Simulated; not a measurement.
**MgB2 (P6/mmm): random draws of Ca on the Mg sites**

A script is to give random draws of Ca on the Mg sites; the system is MgB2 (P6/mmm).

Program: an electronic-structure code through its Python package. Level of theory: DFT PBEsol, plane waves, PAW. These are calculated values, not measurements.

## Step 1: The structure

Symmetry: P6/mmm, No. 191, hexagonal system. The conventional cell has a = 3.085 Å, b = 3.085 Å, c = 3.523 Å, α = 90.00°, β = 90.00°, γ = 120.00°. Mg (site symmetry 6/mmm) has 12 B at 2.51 Å as nearest neighbours. B (site symmetry -6m2) has 3 B at 1.78 Å and 6 Mg at 2.51 Å as nearest neighbours.

No structure file is read: the coordinates are typed or built in the script.

## Step 2: Script

run_alloy.py

```python
import warnings

import dft as az
from ase import Atoms
import numpy as np

warnings.simplefilter("ignore", az.DeckWarning)

atoms = Atoms(
    ["Mg", "B", "B"],
    scaled_positions=[
        (0.0, 0.0, 0.0),
        (1 / 3, 2 / 3, 0.5),
        (2 / 3, 1 / 3, 0.5),
    ],
    cell=[
        (3.085, 0.0, 0.0),
        (-1.5425, 2.671688, 0.0),
        (0.0, 0.0, 3.523),
    ],
    pbc=True,
)
xtal = az.Crystal.from_ase(atoms)

sites = xtal.supercell(2, 2, 1).resolved().site_disorder().occupy("Mg", Mg=2, Ca=2)
rows = []
for seed in [44, 5, 18, 14]:
    drawn = sites.random(seed=seed)
    model = (
        drawn.crystal.calculation()
        .functional("pbesol")
        .occupations("fermi_dirac", width=0.1)
        .kpoints(3, 3, 5)
        .forces()
        .stress()
    )
    data = model.run(threads=1, pin="off").report
    guests = [i for i, symbol in enumerate(drawn.occupants) if symbol == "Ca"]
    rows.append((seed, " ".join(map(str, guests)), data["free_energy_ev"], np.trace(data["stress_gpa"]) / 3, float(np.abs(data["forces_ev_ang"]).max()), data["n_symmetry_ops"]))
lowest = min(row[2] for row in rows)
rows = [(row[0], row[1], 1000 * (row[2] - lowest), *row[3:]) for row in rows]
print("          seed     guest sites  above lowest meV           P GPa  max force eV/A  symmetry operations")
for row in rows:
    print(f"{str(row[0]):>14s}  {row[1]:14s}  {row[2]:16.2f}  {row[3]:14.3f}  {row[4]:14.4f}  {row[5]:19d}")
```

## Step 3: The calls as engine input

The engine receives this input (first run):

```yaml
crystal:
  lattice:
    - [6.17, 0.0, 0.0]
    - [-3.085, 5.343376, 0.0]
    - [0.0, 0.0, 3.523]
  atoms:
    - { symbol: B, position: [0.16666666666666666, 0.3333333333333333, 0.5] }
    - { symbol: B, position: [0.3333333333333333, 0.16666666666666666, 0.5] }
    - { symbol: B, position: [0.16666666666666666, 0.8333333333333333, 0.5] }
    - { symbol: B, position: [0.3333333333333333, 0.6666666666666666, 0.5] }
    - { symbol: B, position: [0.6666666666666666, 0.3333333333333333, 0.5] }
    - { symbol: B, position: [0.8333333333333333, 0.16666666666666666, 0.5] }
    - { symbol: B, position: [0.6666666666666666, 0.8333333333333333, 0.5] }
    - { symbol: B, position: [0.8333333333333333, 0.6666666666666666, 0.5] }
    - { symbol: Ca, position: [0.0, 0.0, 0.0] }
    - { symbol: Mg, position: [0.0, 0.5, 0.0] }
    - { symbol: Ca, position: [0.5, 0.0, 0.0] }
    - { symbol: Mg, position: [0.5, 0.5, 0.0] }
kpoints:
  mp_grid:
    grid: [3, 3, 5]
hamiltonian:
  xc: pbesol
scf:
  occupations:
    method: fermi_dirac
    width: 0.1
output:
  forces: true
  stress: true
```

## Step 4: The run

The run is started by

```console
python run_alloy.py
```

Output:

```text
          seed     guest sites  above lowest meV           P GPa  max force eV/A  symmetry operations
            44  0 6                         0.00          15.714          0.8574                   16
             5  3 6                         0.00          15.714          0.7425                   16
            18  0 9                         0.00          15.714          0.7425                   16
            14  3 6                         0.00          15.714          0.7425                   16
```

Wall time 12 s (1 thread of Arm Neoverse V2, shared host); peak memory 0.45 GiB.

## Step 5: What changed from run to run

The engine's inputs for the other runs:

Run 2, against run 1:

```diff
@@ -15,2 +15,2 @@
-    - { symbol: Ca, position: [0.0, 0.0, 0.0] }
-    - { symbol: Mg, position: [0.0, 0.5, 0.0] }
+    - { symbol: Mg, position: [0.0, 0.0, 0.0] }
+    - { symbol: Ca, position: [0.0, 0.5, 0.0] }
```

Run 3, against run 1:

```diff
@@ -17,2 +17,2 @@
-    - { symbol: Ca, position: [0.5, 0.0, 0.0] }
-    - { symbol: Mg, position: [0.5, 0.5, 0.0] }
+    - { symbol: Mg, position: [0.5, 0.0, 0.0] }
+    - { symbol: Ca, position: [0.5, 0.5, 0.0] }
```

Run 4, against run 1:

```diff
@@ -15,2 +15,2 @@
-    - { symbol: Ca, position: [0.0, 0.0, 0.0] }
-    - { symbol: Mg, position: [0.0, 0.5, 0.0] }
+    - { symbol: Mg, position: [0.0, 0.0, 0.0] }
+    - { symbol: Ca, position: [0.0, 0.5, 0.0] }
```

## Step 6: What the script built

Run 4 starts from these 12 atoms:

```xyz
12
Lattice="6.170 0.000 0.000 -3.085 5.343 0.000 0.000 0.000 3.523" Properties=species:S:1:pos:R:3 pbc="T T T"
B     0.000    1.781    1.762
B     1.542    0.891    1.762
B    -1.543    4.453    1.762
B     0.000    3.562    1.762
B     3.085    1.781    1.762
B     4.627    0.891    1.762
B     1.542    4.453    1.762
B     3.085    3.562    1.762
Mg    0.000    0.000    0.000
Ca   -1.542    2.672    0.000
Ca    3.085    0.000    0.000
Mg    1.542    2.672    0.000
```

Lines on the test bed's own set-up are left out of the output.

## Step 7: Run by run

One row for each of the 4 runs:

```csv
run,energy from run 1 (meV/atom),pressure (GPa),SCF cycles,CPU time (s)
1,0.00,15.71,7,3
2,0.00,15.71,7,2.9
3,0.00,15.71,7,2.9
4,0.00,15.71,7,2.9
```

Energies are free energies F = E - TS of the smeared occupations. 

## Step 8: What came out

```
        quantity         value
   runs compared             4
          lowest  run 1 (Pmmm)
next above it by  0.0 meV/atom
```

What this shows: Of those tried, run 1 (Pmmm) is lowest; run 3 (Pmmm) lies 0.0 meV/atom above it: equal, as arrangements that symmetry makes equivalent are. Caveats:
- For a metal this k-point mesh is coarse: on a finer one energies can move by several to tens of meV an atom and pressures by half a GPa or more, differences at one mesh by less.
- Pressure is positive in compression.
- The cells are unrelaxed and sit on the host's lattice; a few draws don't give the alloy's mean. Energies are per cell, forces are largest components, and draws with equal numbers are one arrangement.
